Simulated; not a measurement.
# Al2BO: a trial structure relaxed

Where does this trial cell of Al2BO go when cell and atoms are let free?

Method: DFT PBE, scalar-relativistic, plane waves, PAW.

## (1) The system as given

It takes space group R-3m (No. 166, trigonal). Conventional cell: a = 3.195 Å, b = 3.195 Å, c = 15.674 Å, α = 90.00°, β = 90.00°, γ = 120.00°. Al (site symmetry 3m) is surrounded by 3 B at 2.23 Å and 3 O at 2.29 Å. Around B (site symmetry -3m) lie 6 Al at 2.23 Å. O (site symmetry -3m) has 6 Al at 2.29 Å as nearest neighbours.

Structure file:

```cif
data_structure
_symmetry_space_group_name_H-M 'P 1'
_symmetry_Int_Tables_number 1
_cell_length_a 5.5407
_cell_length_b 5.5407
_cell_length_c 5.5407
_cell_angle_alpha 33.518
_cell_angle_beta 33.518
_cell_angle_gamma 33.518
_cell_volume 46.20
loop_
_atom_site_label
_atom_site_type_symbol
_atom_site_fract_x
_atom_site_fract_y
_atom_site_fract_z
_atom_site_occupancy
Al1 Al 0.75330 0.75330 0.75330 1
Al2 Al 0.24670 0.24670 0.24670 1
B1 B 0.50000 0.50000 0.50000 1
O1 O 0.00000 0.00000 0.00000 1
```

A structure generator made this guess: species swapped into a database cell of Eu2SeS (R-3m, No. 166), with Al on the Eu sites, O on the Se sites and B on the S sites. Its size is a rough estimate.

## (2) A first look at the guess

File input.yaml:

```yaml
crystal:
  lattice:
    - [1.59765822, 0.9224084, 5.22458203]
    - [-1.59765822, 0.9224084, 5.22458203]
    - [0.0, -1.84481681, 5.22458203]
  atoms:
    - { symbol: Al, position: [0.75329721, 0.75329721, 0.75329721] }
    - { symbol: Al, position: [0.24670279, 0.24670279, 0.24670279] }
    - { symbol: B, position: [0.5, 0.5, 0.5] }
    - { symbol: O, position: [0.0, 0.0, 0.0] }
basis:
  ecutwfc: 420
kpoints:
  mp_grid: { grid: [6, 6, 6] }
hamiltonian:
  xc: pbe
scf:
  occupations: { method: gaussian, width: 0.1 }
  lower_state_search: "off"
output:
  forces: true
  stress: true
  eigenvalues: true
```

Started as:

```sh
$ dft run input.yaml --threads 1 --pin off --max-ram 2048MiB --backend cpu --events-out ev --progress --plain --runs-dir out
```

Output, cut to the lines that bear on the results:

```text
Warning: RAYON_NUM_THREADS=1 ignored (pool sized by the plan → 1); use --threads N
[...]
Pseudopotentials: kind: paw
Pseudopotential: Al, paw, valence charge 3, recommended cutoff 420 eV (normal), Al.paw
Pseudopotential: B, paw, valence charge 3, recommended cutoff 420 eV (normal), B.paw
Pseudopotential: O, paw, valence charge 6, recommended cutoff 420 eV (normal), O.paw
Functional definition: PBE
[...]
Crystal: 4 atoms, lattice volume = 46.197 Å³
Basis set: ecut = 420 eV, 923 PW (Γ), FFT grids on a1−a3, a2−a3, a3, exchange–correlation on 48×48×80 points (8 copies of the dense FFT grid, shifted against one another)
Bands: 12, of which v1, the nominal top of the filled ones, is band 8 counted from 1 (7 counted from 0)
[...]
Free energy (F): -1798.438509 eV
[...]
E sigma→0 (E₀):  -1798.433279 eV
Entropy (-TS):   -0.010461 eV (-2.615 meV/atom)
Fermi energy:    8.571667 eV
[...]
--- Forces (eV/Å), atoms counted from 1 ---
  atom   1  Al     0.00000000    -0.00000000     0.41578242
  atom   2  Al     0.00000000     0.00000000    -0.41578242
  atom   3  B     -0.00000000     0.00000000    -0.00000000
  atom   4  O     -0.00000000    -0.00000000     0.00000000
[...]
--- Stress (GPa, compression-positive) ---
      -18.176628       0.000000       0.000000
        0.000000     -18.176628      -0.000000
       -0.000000      -0.000000      -4.174130
  P = ⅓ Tr σ = -13.5091 GPa (-135.091 kbar)
--- Band table (eV; the first three rows and the last of 32) ---
  k-point 0: bands = ["-11.4652", "-2.0749", "0.4561", "4.2914", "4.2914", "7.1203", "7.7758", "10.6843", "10.6843", "15.4648", "15.4648", "17.0144"]
[...]
```

Run time: 1 s. Hardware: 1 thread of Intel Xeon Platinum 8488C (Sapphire Rapids), shared host; peak memory 0.41 GiB.

The probe gives pressure -13.5 GPa, largest force 0.42 eV/Å, gap on this mesh none (metal). A guess like this is first relaxed loosely on the coarse mesh.

(Part 1 of 3 ends here.)
